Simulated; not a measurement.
# SnTe: geometry and vibrations

What shape does SnTe take? The plan is to relax it, check the end point by its vibrations and derive ideal-gas thermochemistry.

Program: an electronic-structure code, Gaussian basis. Level of theory: RKS PBE0-D4/def2-TZVP. These are calculated values, not measurements.

Levels to be run: relaxation at PBE-D4/def2-SVP; relaxation at PBE0-D4/def2-TZVP; harmonic vibrations at the same level.

2 further runs of the same task are left out: 1 for a known fault of the program, 1 set aside as unsound or not needed.

**What was measured.**

Liu, Meijer, Perez-Rios, Phys. Chem. Chem. Phys. 22 (2020) 24191 reports, for the gas of SnTe: dipole moment 2.19 D.

The results are compared with them further down.

## 1. The system as given

SMILES `[Sn][Te]`, 2 atoms, charge 0, spin multiplicity 1.

Atoms are counted from 1 here; the program's logs count them from 0.

Bond lengths: Sn1–Te2 2.537 Å.

The start is a force-field geometry with small random shifts, so a cheaper pass at PBE-D4/def2-SVP comes first. Sn, Te take the def2 core potential; no spin-orbit term is included.

## 2. Optimising with PBE-D4/def2-SVP (cheap first pass)

File in.yaml:

```yaml
crystal:
  periodic: [false, false, false]
  atoms:
    - {symbol: Sn, position_ang: [0.000000, 0.000000, 0.000000]}
    - {symbol: Te, position_ang: [0.000000, 0.000000, 2.536770]}
basis:
  gaussian: {orbitals: def2-SVP}
hamiltonian: {xc: pbe, dispersion: d4}
relax: {f_tol: 0.03, max_steps: 200}
```

Started as:

```console
> dft run in.yaml --threads 4 --pin off --events-out ev --progress --plain --max-ram 10444MiB
```

The log of the run, cut to the lines that bear on the results:

```text
Functional definition: PBE
  name "PBE"
  cite "Perdew, Burke & Ernzerhof, Phys. Rev. Lett. 77, 3865 (1996) doi:10.1103/PhysRevLett.77.3865"
  parent pbe
[...]
611 factors; their error is unknown
[...]
mean field -13125.84700261 eV, -482.3659803274 hartree, gradient 3.4e-7 eV, S^2 0.000000; 0 other end points of the search recorded, 0 dependent functions left out
[...]
reference -13125.84702666 eV, -482.3659812112 hartree; 23, 23 occupied and 29, 29 virtual orbitals, 611 factors
relax step   1: F+E_penalty+E_count = -13125.90854349 eV  Δ(F+E_penalty+E_count) = +0.000e0 eV  max|allowed force component| = 4.660e-1 eV/Å  Δτ_max = 0.0000 Å  (26 SCF iters, accepted)
[...]
relax step   3: F+E_penalty+E_count = -13125.91544297 eV  Δ(F+E_penalty+E_count) = -6.899e-3 eV  max|allowed force component| = 3.131e-2 eV/Å  Δτ_max = 0.0162 Å  (24 SCF iters, accepted)
[...]
relax step   4: F+E_penalty+E_count = -13125.91547685 eV  Δ(F+E_penalty+E_count) = -3.388e-5 eV  max|allowed force component| = 1.499e-3 eV/Å  Δτ_max = 0.0011 Å  (25 SCF iters, accepted)
611 factors; their error is unknown
mean field -13125.85400610 eV, -482.3662377010 hartree, gradient 7.5e-5 eV, S^2 0.000000; 1 other end points of the search recorded, 0 dependent functions left out
[...]
reference -13125.85403016 eV, -482.3662385851 hartree; 23, 23 occupied and 29, 29 virtual orbitals, 611 factors
Total energy: -13125.91550091 eV, -482.3684975932 hartree
Atom 0 at     0.000000    -0.000000    -0.015112 Å, force     0.000000    -0.000000    -0.001499 eV/Å
Atom 1 at    -0.000000     0.000000     2.551882 Å, force    -0.000000     0.000000     0.001499 eV/Å
Dipole moment:    -0.000000     0.000000    -0.454378 e Å
```

Wall time 1.8 s (4 threads of Arm Neoverse V1, shared host).

Relaxation path: (the energy doesn't fall at every step)

```
step  energy from step 1 (eV)  largest force component (eV/Å)
   1                   0.0000                          0.4660
   2                   0.0030                          0.5119
   3                  -0.0069                          0.0313
   4                  -0.0069                          0.0015
```

The bond:

```
   bond  before (Å)  after (Å)  change (Å)
Sn1–Te2       2.537      2.567      +0.030
```

## 3. Relaxation at PBE0-D4/def2-TZVP

File in.yaml:

```yaml
crystal:
  periodic: [false, false, false]
  atoms:
    - {symbol: Sn, position_ang: [0.000000, -0.000000, -0.015112]}
    - {symbol: Te, position_ang: [-0.000000, 0.000000, 2.551882]}
basis:
  gaussian: {orbitals: def2-TZVP}
hamiltonian: {xc: pbe0, dispersion: d4}
relax: {f_tol: 0.005, max_steps: 150}
```

The command is unchanged.

The log of the run, cut to the lines that bear on the results:

```text
Functional definition: PBE0
  name "PBE0"
  cite "Adamo & Barone, J. Chem. Phys. 110, 6158 (1999) doi:10.1063/1.478522"
  cite "Perdew, Burke & Ernzerhof, Phys. Rev. Lett. 77, 3865 (1996) doi:10.1103/PhysRevLett.77.3865"
  parent pbe
[...]
899 factors; their error is unknown
[...]
mean field -13126.78114568 eV, -482.4003094518 hartree, gradient 2.8e-5 eV, S^2 0.000000; 0 other end points of the search recorded, 0 dependent functions left out
[...]
reference -13126.78116769 eV, -482.4003102606 hartree; 23, 23 occupied and 77, 77 virtual orbitals, 899 factors
relax step   1: F+E_penalty+E_count = -13126.83325504 eV  Δ(F+E_penalty+E_count) = +0.000e0 eV  max|allowed force component| = 7.363e-1 eV/Å  Δτ_max = 0.0000 Å  (29 SCF iters, accepted)
[...]
relax step   3: F+E_penalty+E_count = -13126.85169486 eV  Δ(F+E_penalty+E_count) = -1.844e-2 eV  max|allowed force component| = 7.863e-2 eV/Å  Δτ_max = 0.0269 Å  (33 SCF iters, accepted)
[...]
relax step   4: F+E_penalty+E_count = -13126.85188116 eV  Δ(F+E_penalty+E_count) = -1.863e-4 eV  max|allowed force component| = 1.211e-3 eV/Å  Δτ_max = 0.0023 Å  (35 SCF iters, accepted)
899 factors; their error is unknown
[...]
mean field -13126.79970215 eV, -482.4009913897 hartree, gradient 2.2e-5 eV, S^2 0.000000; 1 other end points of the search recorded, 0 dependent functions left out
[...]
reference -13126.79972413 eV, -482.4009921974 hartree; 23, 23 occupied and 77, 77 virtual orbitals, 899 factors
Total energy: -13126.85190314 eV, -482.4029097407 hartree
Atom 0 at     0.000000    -0.000000     0.009477 Å, force     0.000000     0.000000    -0.001211 eV/Å
Atom 1 at    -0.000000     0.000000     2.527293 Å, force    -0.000000    -0.000000     0.001211 eV/Å
Dipole moment:    -0.000000     0.000000    -0.523025 e Å
```

It took 4.4 s on 4 threads of Arm Neoverse V1, shared host.

Along the way: (the energy doesn't fall at every step)

```
step  energy from step 1 (eV)  largest force component (eV/Å)
   1                   0.0000                          0.7363
   2                   0.0117                          1.0714
   3                  -0.0184                          0.0786
   4                  -0.0186                          0.0012
```

The bond:

```
   bond  before (Å)  after (Å)  change (Å)
Sn1–Te2       2.567      2.518      -0.049
```

Mulliken charges at the end point, from the run's report:

```
atom  value (e)
 Sn1       0.34
 Te2      -0.34
```

## 4. Harmonic vibrations

File in.yaml:

```yaml
crystal:
  periodic: [false, false, false]
  atoms:
    - {symbol: Sn, position_ang: [0.000000, -0.000000, 0.009477]}
    - {symbol: Te, position_ang: [-0.000000, 0.000000, 2.527293]}
basis:
  gaussian: {orbitals: def2-TZVP}
hamiltonian: {xc: pbe0, dispersion: d4}
phonons: {temperatures: {t_min: 298.15, t_max: 900, t_step: 200}}
```

Same command.

The log of the run, cut to the lines that bear on the results:

```text
Functional definition: PBE0
  name "PBE0"
  cite "Adamo & Barone, J. Chem. Phys. 110, 6158 (1999) doi:10.1063/1.478522"
  cite "Perdew, Burke & Ernzerhof, Phys. Rev. Lett. 77, 3865 (1996) doi:10.1103/PhysRevLett.77.3865"
  parent pbe
[...]
899 factors; their error is unknown
[...]
mean field -13126.79970215 eV, -482.4009913897 hartree, gradient 9.3e-6 eV, S^2 0.000000; 0 other end points of the search recorded, 0 dependent functions left out
[...]
reference -13126.79972413 eV, -482.4009921975 hartree; 23, 23 occupied and 77, 77 virtual orbitals, 899 factors
[...]
899 factors; their error is unknown
mean field -13126.79970216 eV, -482.4009913898 hartree, gradient 1.6e-6 eV, S^2 0.000000; 0 other end points of the search recorded, 0 dependent functions left out
[...]
reference -13126.79972414 eV, -482.4009921976 hartree; 23, 23 occupied and 77, 77 virtual orbitals, 899 factors
[...]
899 factors; their error is unknown
mean field -13126.79965742 eV, -482.4009897458 hartree, gradient 1.6e-6 eV, S^2 0.000000; 0 other end points of the search recorded, 0 dependent functions left out
[...]
reference -13126.79967940 eV, -482.4009905537 hartree; 23, 23 occupied and 77, 77 virtual orbitals, 899 factors
[...]
899 factors; their error is unknown
mean field -13126.79964439 eV, -482.4009892669 hartree, gradient 1.6e-6 eV, S^2 0.000000; 0 other end points of the search recorded, 0 dependent functions left out
[...]
reference -13126.79966637 eV, -482.4009900746 hartree; 23, 23 occupied and 77, 77 virtual orbitals, 899 factors
Total energy: -13126.85190314 eV, -482.4029097407 hartree
Atom 0 at     0.000000     0.000000     0.009477 Å, force     0.000000     0.000000    -0.001198 eV/Å
Atom 1 at     0.000000     0.000000     2.527293 Å, force    -0.000000    -0.000000     0.001198 eV/Å
Dipole moment:    -0.000000    -0.000000    -0.523025 e Å
Vibrations: 269.31 cm⁻¹, zero-point energy 0.016695 eV
```

Wall time 8.5 s (4 threads of Arm Neoverse V1, shared host).

Motions are named by where the mode's potential energy lies. Wavenumbers, unscaled:

```
mode  cm⁻¹         motion
   1   269  Sn–Te stretch
```

From these modes and the moments of inertia (298.15 K, 1 bar, symmetry number 1):

```
                term            value
   zero-point energy     0.4 kcal/mol
          H(298) − E     2.7 kcal/mol
entropy, translation  177.5 J/(mol K)
   entropy, rotation   78.8 J/(mol K)
  entropy, vibration    6.7 J/(mol K)
      entropy, total  263.0 J/(mol K)
```

## 5. Outcome

```
                  quantity            value
               point group              C∞v
                     steps            4 + 4
shift from the start (rms)          0.009 Å
              total energy   -13126.8519 eV
           dispersion term          -52 meV
             dipole moment           2.51 D
                wavenumber         269 cm⁻¹
         zero-point energy     0.4 kcal/mol
       entropy at 298.15 K  263.0 J/(mol K)
```

What this shows: The relaxed geometry lies 0.009 Å (rms) from the start; Sn1–Te2 went from 2.537 to 2.518 Å. No mode is imaginary: a true minimum at this level. The stiffest mode, 269 cm⁻¹, is an Sn–Te stretch. The largest Mulliken charge, -0.34 e, sits on Te2.

Measured value: 2.19 D (Liu, Meijer, Perez-Rios, Phys. Chem. Chem. Phys. 22 (2020) 24191); the calculated dipole, 2.51 D, differs by +0.32 D.
